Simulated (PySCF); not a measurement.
# BF₄−: electronic structure in real space, part 2 of 4

For BF₄−, the scripts below see where an electron leaves and enters, analyse its density (charges, bond critical points, surface potential), localise its valence orbitals, compute its lowest excited states and measure its response to a uniform field.

PySCF 2.14.0; Gaussian basis, gas phase. Earlier steps stand in the parts before.

### Step 3. Density, bond paths and surface potential (PBE/def2-svpd)

File input.py:

```python
import numpy as np
from pyscf import gto, scf, dft
from pyscf.scf import atom_ks, atom_hf
from scipy.linalg import block_diag

def solve(mol, dm0=None, hcore=None):
    mf = (dft.UKS if mol.spin else dft.RKS)(mol, xc='pbe')
    mf.grids.level = 3
    mf = mf.density_fit(auxbasis='def2-universal-jkfit')
    mf.conv_tol, mf.max_cycle = 1e-8, 80
    if hcore is not None:
        mf.get_hcore = lambda *args: hcore
    mf.kernel(dm0)
    if not mf.converged:
        mf = mf.newton().run(mf.mo_coeff, mf.mo_occ, max_cycle=30)
    assert mf.converged, 'SCF not converged'
    return mf

mol = gto.M(atom='''
F     -0.80252     0.80896     0.79593
B      0.00002     0.00002    -0.00004
F     -0.80252    -0.80896    -0.79592
F      0.80252     0.79595    -0.80892
F      0.80252    -0.79596     0.80893
''', basis='def2-svpd', charge=-1, spin=0, verbose=4)
mf = solve(mol)
mf.analyze()
# spherically averaged free atoms, for the promolecule
atm = atom_ks.get_atm_nrks(mol, xc='pbe')
pro = block_diag(*[(atm[a[0]][2] * atm[a[0]][3]) @ atm[a[0]][2].T for a in mol._atom])
np.savez('result.npz', e=mf.e_tot, c=mf.mo_coeff, occ=mf.mo_occ, eps=mf.mo_energy, pro=pro, dip=mf.dip_moment(verbose=0), s2=mf.spin_square()[0])
```

The run is started by

```console
OMP_NUM_THREADS=1 python input.py
```

Log:

```text
[ENV] PYSCF_TMPDIR <dir>
[ENV] PYSCF_MAX_MEMORY 1650
[INPUT] verbose = 4
[INPUT] num. atoms = 5
[INPUT] num. electrons = 42
[INPUT] charge = -1
[INPUT] spin (= nelec alpha-beta = 2S) = 0
[INPUT] symmetry False subgroup None
[INPUT] Mole.unit = angstrom
[INPUT] Symbol           X                Y                Z      unit          X                Y                Z       unit  Magmom
[INPUT]  1 F     -0.802520000000   0.808960000000   0.795930000000 AA   -1.516543009486   1.528712845728   1.504089714325 Bohr   0.0
[INPUT]  2 B      0.000020000000   0.000020000000  -0.000040000000 AA    0.000037794522   0.000037794522  -0.000075589045 Bohr   0.0
[INPUT]  3 F     -0.802520000000  -0.808960000000  -0.795920000000 AA   -1.516543009486  -1.528712845728  -1.504070817064 Bohr   0.0
[INPUT]  4 F      0.802520000000   0.795950000000  -0.808920000000 AA    1.516543009486   1.504127508848  -1.528637256683 Bohr   0.0
[INPUT]  5 F      0.802520000000  -0.795960000000   0.808930000000 AA    1.516543009486  -1.504146406109   1.528656153944 Bohr   0.0

nuclear repulsion = 181.835926557447
number of shells = 44
number of NR pGTOs = 162
number of NR cGTOs = 112
basis = def2-svpd
ecp = {}

******** <class 'pyscf.df.df_jk.DFRKS'> ********
method = DFRKS
initial guess = minao
damping factor = 0
level_shift factor = 0
DIIS = <class 'pyscf.scf.diis.CDIIS'>
diis_start_cycle = 1
diis_space = 8
diis_damp = 0
SCF conv_tol = 1e-08
SCF conv_tol_grad = None
SCF max_cycles = 80
direct_scf = False
XC library pyscf.dft.libxc version 7.0.0
    S. Lehtola, C. Steigemann, M. J.T. Oliveira, and M. A.L. Marques.,  SoftwareX 7, 1–5 (2018)
XC functionals = pbe
    J. P. Perdew, K. Burke, and M. Ernzerhof.,  Phys. Rev. Lett. 77, 3865 (1996)
    J. P. Perdew, K. Burke, and M. Ernzerhof.,  Phys. Rev. Lett. 78, 1396 (1997)
    J. P. Perdew, K. Burke, and M. Ernzerhof.,  Phys. Rev. Lett. 77, 3865 (1996)
    J. P. Perdew, K. Burke, and M. Ernzerhof.,  Phys. Rev. Lett. 78, 1396 (1997)
radial grids:
    Treutler-Ahlrichs [JCP 102, 346 (1995); DOI:10.1063/1.469408] (M4) radial grids

becke partition: Becke, JCP 88, 2547 (1988); DOI:10.1063/1.454033
pruning grids: <function nwchem_prune at 0x7cd7dd793600>
grids dens level: 3
symmetrized grids: False
atomic radii adjust function: <function treutler_atomic_radii_adjust at 0x7cd7dd793ba0>
small_rho_cutoff = 0
Set gradient conv threshold to 0.0001
Initial guess from minao.
tot grids = 71096
init E= -424.062789982219
  HOMO = -0.434796385204765  LUMO = -0.0124233787125467  gap/eV = 11.49335
cycle= 1 E= -423.689984364847  delta_E= 0.373  |g|= 0.892  |ddm|= 3.81
  HOMO = 0.0379765108395463  LUMO = 0.184308492910526  gap/eV = 3.98190
cycle= 2 E= -423.379411605349  delta_E= 0.311  |g|= 1.67  |ddm|= 1.89
  HOMO = -0.0997570646034261  LUMO = 0.168492677607575  gap/eV = 7.29945
cycle= 3 E= -423.826158536809  delta_E= -0.447  |g|= 0.00975  |ddm|= 1.16
  HOMO = -0.0991012558109361  LUMO = 0.166198469583135  gap/eV = 7.21917
cycle= 4 E= -423.826172536348  delta_E= -1.4e-05  |g|= 0.00459  |ddm|= 0.0291
  HOMO = -0.099212720189369  LUMO = 0.165991274231429  gap/eV = 7.21657
cycle= 5 E= -423.826175807292  delta_E= -3.27e-06  |g|= 0.00138  |ddm|= 0.00944
  HOMO = -0.0994258899938277  LUMO = 0.165897899257612  gap/eV = 7.21983
cycle= 6 E= -423.826176178656  delta_E= -3.71e-07  |g|= 0.000262  |ddm|= 0.00283
  HOMO = -0.0994799951928513  LUMO = 0.165872796428994  gap/eV = 7.22062
cycle= 7 E= -423.82617618811  delta_E= -9.45e-09  |g|= 0.000121  |ddm|= 0.000456
  HOMO = -0.0994785685146787  LUMO = 0.165870920079676  gap/eV = 7.22053
cycle= 8 E= -423.826176190437  delta_E= -2.33e-09  |g|= 3.42e-06  |ddm|= 8.11e-05
  HOMO = -0.0994798599563966  LUMO = 0.165870014747143  gap/eV = 7.22054
Extra cycle  E= -423.826176190437  delta_E= 4.55e-13  |g|= 5.45e-06  |ddm|= 1.54e-05
converged SCF energy = -423.826176190437
**** SCF Summaries ****
Total Energy =                        -423.826176190436740
Nuclear Repulsion Energy =             181.835926557447351
One-electron Energy =                 -962.816101060730034
Two-electron Energy =                  357.153998312845943
Two-electron Coulomb Energy =          402.958875814530870
DFT Exchange-Correlation Energy =      -45.804877501684935
HOMO-LUMO gap [eV] =                     7.220537870916649
**** MO energy ****
MO #1   energy= -24.028043780925   occ= 2
MO #2   energy= -24.0280262596179  occ= 2
MO #3   energy= -24.0280171919604  occ= 2
MO #4   energy= -24.0280134743362  occ= 2
MO #5   energy= -6.40770997752013  occ= 2
MO #6   energy= -0.886041959376144 occ= 2
MO #7   energy= -0.827453912729936 occ= 2
MO #8   energy= -0.827427103464918 occ= 2
MO #9   energy= -0.827423755530478 occ= 2
MO #10  energy= -0.289691061058756 occ= 2
MO #11  energy= -0.242673204917747 occ= 2
MO #12  energy= -0.242662144617863 occ= 2
MO #13  energy= -0.242661453881916 occ= 2
MO #14  energy= -0.155332265666007 occ= 2
MO #15  energy= -0.155324763514721 occ= 2
MO #16  energy= -0.136776456196439 occ= 2
MO #17  energy= -0.13677050184175  occ= 2
MO #18  energy= -0.136770220854927 occ= 2
MO #19  energy= -0.0994908473951919 occ= 2
MO #20  energy= -0.099485779487172 occ= 2
MO #21  energy= -0.0994798599563966 occ= 2
MO #22  energy= 0.165870014747143  occ= 0
MO #23  energy= 0.233087242822179  occ= 0
MO #24  energy= 0.233089600180299  occ= 0
MO #25  energy= 0.233090235759714  occ= 0
MO #26  energy= 0.279830042041191  occ= 0
MO #27  energy= 0.279830706905998  occ= 0
MO #28  energy= 0.279835025464755  occ= 0
MO #29  energy= 0.338516463012989  occ= 0
MO #30  energy= 0.338522682426278  occ= 0
MO #31  energy= 0.340539336111186  occ= 0
MO #32  energy= 0.386866408039182  occ= 0
MO #33  energy= 0.386871210638578  occ= 0
MO #34  energy= 0.386875424314895  occ= 0
MO #35  energy= 0.402428257188106  occ= 0
MO #36  energy= 0.402428534334815  occ= 0
MO #37  energy= 0.402430099598355  occ= 0
MO #38  energy= 0.431491626621116  occ= 0
MO #39  energy= 0.483552488047021  occ= 0
MO #40  energy= 0.483565283746771  occ= 0
MO #41  energy= 0.483598388463356  occ= 0
MO #42  energy= 0.499929514375669  occ= 0
MO #43  energy= 0.499950011591005  occ= 0
MO #44  energy= 0.607124946201595  occ= 0
MO #45  energy= 0.607130221425296  occ= 0
MO #46  energy= 0.607134212460097  occ= 0
MO #47  energy= 0.614897740134391  occ= 0
MO #48  energy= 0.660593829325251  occ= 0
MO #49  energy= 0.660595036080179  occ= 0
MO #50  energy= 0.66060580510268   occ= 0
MO #51  energy= 0.722142922916799  occ= 0
MO #52  energy= 0.833000179036519  occ= 0
MO #53  energy= 0.833003200669987  occ= 0
MO #54  energy= 0.833007631583984  occ= 0
MO #55  energy= 0.893071594443205  occ= 0
MO #56  energy= 0.893089017365991  occ= 0
MO #57  energy= 0.89772100073289   occ= 0
MO #58  energy= 0.897728888445964  occ= 0
MO #59  energy= 0.897731975090298  occ= 0
MO #60  energy= 0.902126039308675  occ= 0
MO #61  energy= 0.902137784197699  occ= 0
MO #62  energy= 0.902150928732725  occ= 0
MO #63  energy= 1.01340187778033   occ= 0
MO #64  energy= 1.01342141304161   occ= 0
MO #65  energy= 1.02878448952917   occ= 0
MO #66  energy= 1.02879038719913   occ= 0
...
pop of  1 B 4dz^2         0.00016
pop of  1 B 4dxz          0.00076
pop of  1 B 4dx2-y2       0.00016
pop of  2 F 1s            1.99996
pop of  2 F 2s            1.79179
pop of  2 F 3s            0.00542
pop of  2 F 4s            0.00175
pop of  2 F 2px           1.86731
pop of  2 F 2py           1.86635
pop of  2 F 2pz           1.86830
pop of  2 F 3px           0.00395
pop of  2 F 3py           0.00393
pop of  2 F 3pz           0.00398
pop of  2 F 4px           0.00061
pop of  2 F 4py           0.00061
pop of  2 F 4pz           0.00061
pop of  2 F 3dxy          0.00141
pop of  2 F 3dyz          0.00139
pop of  2 F 3dz^2         0.00048
pop of  2 F 3dxz          0.00137
pop of  2 F 3dx2-y2       0.00048
pop of  2 F 4dxy          0.00078
pop of  2 F 4dyz          0.00077
pop of  2 F 4dz^2         0.00028
pop of  2 F 4dxz          0.00077
pop of  2 F 4dx2-y2       0.00028
pop of  3 F 1s            1.99996
pop of  3 F 2s            1.79177
pop of  3 F 3s            0.00542
pop of  3 F 4s            0.00175
pop of  3 F 2px           1.86731
pop of  3 F 2py           1.86828
pop of  3 F 2pz           1.86637
pop of  3 F 3px           0.00395
pop of  3 F 3py           0.00398
pop of  3 F 3pz           0.00393
pop of  3 F 4px           0.00061
pop of  3 F 4py           0.00061
pop of  3 F 4pz           0.00061
pop of  3 F 3dxy          0.00138
pop of  3 F 3dyz          0.00139
pop of  3 F 3dz^2         0.00048
pop of  3 F 3dxz          0.00141
pop of  3 F 3dx2-y2       0.00048
pop of  3 F 4dxy          0.00077
pop of  3 F 4dyz          0.00077
pop of  3 F 4dz^2         0.00028
pop of  3 F 4dxz          0.00078
pop of  3 F 4dx2-y2       0.00028
pop of  4 F 1s            1.99996
pop of  4 F 2s            1.79180
pop of  4 F 3s            0.00542
pop of  4 F 4s            0.00175
pop of  4 F 2px           1.86733
pop of  4 F 2py           1.86829
pop of  4 F 2pz           1.86636
pop of  4 F 3px           0.00395
pop of  4 F 3py           0.00398
pop of  4 F 3pz           0.00393
pop of  4 F 4px           0.00061
pop of  4 F 4py           0.00061
pop of  4 F 4pz           0.00061
pop of  4 F 3dxy          0.00137
pop of  4 F 3dyz          0.00139
pop of  4 F 3dz^2         0.00048
pop of  4 F 3dxz          0.00141
pop of  4 F 3dx2-y2       0.00048
pop of  4 F 4dxy          0.00077
pop of  4 F 4dyz          0.00077
pop of  4 F 4dz^2         0.00028
pop of  4 F 4dxz          0.00078
pop of  4 F 4dx2-y2       0.00028
 ** Mulliken atomic charges  **
charge of    0F =     -0.42259
charge of    1B =      0.69028
charge of    2F =     -0.42257
charge of    3F =     -0.42253
charge of    4F =     -0.42259

WARN: System has nonzero charge -1; the dipole moment is origin-dependent.
Location of origin: [0. 0. 0.]

Dipole moment(X, Y, Z, Debye):  0.00019,  0.00021, -0.00043
Spherically averaged atomic KS for {'F', 'B'}

******** <class 'pyscf.scf.atom_ks.AtomSphAverageRKS'> ********
method = AtomSphAverageRKS
initial guess = vsap
damping factor = 0
level_shift factor = 0
diis_start_cycle = 1
diis_space = 12
SCF conv_tol = 1e-09
SCF conv_tol_grad = None
SCF max_cycles = 50
direct_scf = True
direct_scf_tol = 1e-13
XC library pyscf.dft.libxc version 7.0.0
    S. Lehtola, C. Steigemann, M. J.T. Oliveira, and M. A.L. Marques.,  SoftwareX 7, 1–5 (2018)
XC functionals = pbe
    J. P. Perdew, K. Burke, and M. Ernzerhof.,  Phys. Rev. Lett. 77, 3865 (1996)
    J. P. Perdew, K. Burke, and M. Ernzerhof.,  Phys. Rev. Lett. 78, 1396 (1997)
    J. P. Perdew, K. Burke, and M. Ernzerhof.,  Phys. Rev. Lett. 77, 3865 (1996)
    J. P. Perdew, K. Burke, and M. Ernzerhof.,  Phys. Rev. Lett. 78, 1396 (1997)
radial grids:
    Treutler-Ahlrichs [JCP 102, 346 (1995); DOI:10.1063/1.469408] (M4) radial grids

becke partition: Becke, JCP 88, 2547 (1988); DOI:10.1063/1.454033
pruning grids: <function nwchem_prune at 0x7cd7dd793600>
grids dens level: 3
symmetrized grids: False
atomic radii adjust function: <function treutler_atomic_radii_adjust at 0x7cd7dd793ba0>
User specified grid scheme (100, 434)
small_rho_cutoff = 0
Set gradient conv threshold to 3.16228e-05
tot grids = 25232
init E= 82.3117822728308
cycle= 1 E= 82.3141316705555  delta_E= 0.00235  |g|=    0  |ddm|= 0.216
cycle= 2 E= 82.3203232524627  delta_E= 0.00619  |g|=    0  |ddm|= 0.256
cycle= 3 E= 82.3063195487793  delta_E= -0.014  |g|=    0  |ddm|= 0.128
cycle= 4 E= 82.3064413075981  delta_E= 0.000122  |g|=    0  |ddm|= 0.0391
cycle= 5 E= 82.306128598509  delta_E= -0.000313  |g|=    0  |ddm|= 0.0196
cycle= 6 E= 82.3061310263197  delta_E= 2.43e-06  |g|=    0  |ddm|= 0.00544
cycle= 7 E= 82.3061249234306  delta_E= -6.1e-06  |g|=    0  |ddm|= 0.00272
cycle= 8 E= 82.3061249718492  delta_E= 4.84e-08  |g|=    0  |ddm|= 0.00077
cycle= 9 E= 82.3061248497917  delta_E= -1.22e-07  |g|=    0  |ddm|= 0.000385
cycle= 10 E= 82.3061248507576  delta_E= 9.66e-10  |g|=    0  |ddm|= 0.000109
Extra cycle  E= 82.3061248523462  delta_E= 1.59e-09  |g|=    0  |ddm|= 0.000139
Atomic HF for atom  F  converged. SCF energy = 82.3061248523462

******** <class 'pyscf.scf.atom_ks.AtomSphAverageRKS'> ********
method = AtomSphAverageRKS
initial guess = vsap
damping factor = 0
level_shift factor = 0
diis_start_cycle = 1
diis_space = 12
SCF conv_tol = 1e-09
SCF conv_tol_grad = None
SCF max_cycles = 50
direct_scf = True
direct_scf_tol = 1e-13
XC library pyscf.dft.libxc version 7.0.0
    S. Lehtola, C. Steigemann, M. J.T. Oliveira, and M. A.L. Marques.,  SoftwareX 7, 1–5 (2018)
XC functionals = pbe
    J. P. Perdew, K. Burke, and M. Ernzerhof.,  Phys. Rev. Lett. 77, 3865 (1996)
    J. P. Perdew, K. Burke, and M. Ernzerhof.,  Phys. Rev. Lett. 78, 1396 (1997)
    J. P. Perdew, K. Burke, and M. Ernzerhof.,  Phys. Rev. Lett. 77, 3865 (1996)
    J. P. Perdew, K. Burke, and M. Ernzerhof.,  Phys. Rev. Lett. 78, 1396 (1997)
radial grids:
    Treutler-Ahlrichs [JCP 102, 346 (1995); DOI:10.1063/1.469408] (M4) radial grids

becke partition: Becke, JCP 88, 2547 (1988); DOI:10.1063/1.454033
pruning grids: <function nwchem_prune at 0x7cd7dd793600>
grids dens level: 3
symmetrized grids: False
atomic radii adjust function: <function treutler_atomic_radii_adjust at 0x7cd7dd793ba0>
User specified grid scheme (100, 434)
small_rho_cutoff = 0
Set gradient conv threshold to 3.16228e-05
tot grids = 24752
init E= 157.271057456907
cycle= 1 E= 157.270749794328  delta_E= -0.000308  |g|=    0  |ddm|= 0.0553
cycle= 2 E= 157.270749518362  delta_E= -2.76e-07  |g|=    0  |ddm|= 0.00199
cycle= 3 E= 157.270749478558  delta_E= -3.98e-08  |g|=    0  |ddm|= 0.00111
cycle= 4 E= 157.270749468754  delta_E= -9.8e-09  |g|=    0  |ddm|= 0.000557
cycle= 5 E= 157.270749466337  delta_E= -2.42e-09  |g|=    0  |ddm|= 0.000277
cycle= 6 E= 157.270749465564  delta_E= -7.73e-10  |g|=    0  |ddm|= 7.79e-05
Extra cycle  E= 157.27074946555  delta_E= -1.37e-11  |g|=    0  |ddm|= 2.08e-05
Atomic HF for atom  B  converged. SCF energy = 157.27074946555
```

Run time: 4.1 s. Hardware: 1 thread of AMD EPYC 9R45 (Zen 5), shared host; peak memory 0.4 GiB.

### Step 4. What the saved matrices give

Deformation density: the molecule less spherical free atoms.

B2–F4, B2–F3, F1–B2 and B2–F5: +0.16 e/Å³ at the bond critical point (bond length 1.39 Å). In all, 1.5 electrons are displaced relative to the promolecule of neutral atoms (the count includes the ion's charge).

The highest Hirshfeld charge is on B2 (+0.12 e), the lowest on F1, F3, F4 and F5 (−0.28 e).

```
atom  charge (e)
  F1       −0.28
  B2       +0.12
  F3       −0.28
  F4       −0.28
  F5       −0.28
```

Topology of the density (QTAIM).

5 nuclei, 4 bond, 0 ring and 0 cage critical points: 5 − 4 + 0 − 0 = 1, as the Poincaré–Hopf relation requires.

```tsv
bond	length (Å)	ρ (a.u.)	∇²ρ (a.u.)	ε	H (a.u.)
B2–F4 (×4)	1.390	0.164	+0.90	0.00	−0.094
```

Polar or intermediate (positive Laplacian, negative energy density H): ρ = 0.164, ∇²ρ = +0.90, H = −0.094 a.u.

On the 0.001 a.u. surface of the density.

The lowest local ionisation energy is 4.7 eV, 1.8 Å from F3, and at symmetry-equivalent points. For comparison, the highest occupied orbital lies at −2.7 eV.

[end of part 2 of 4]
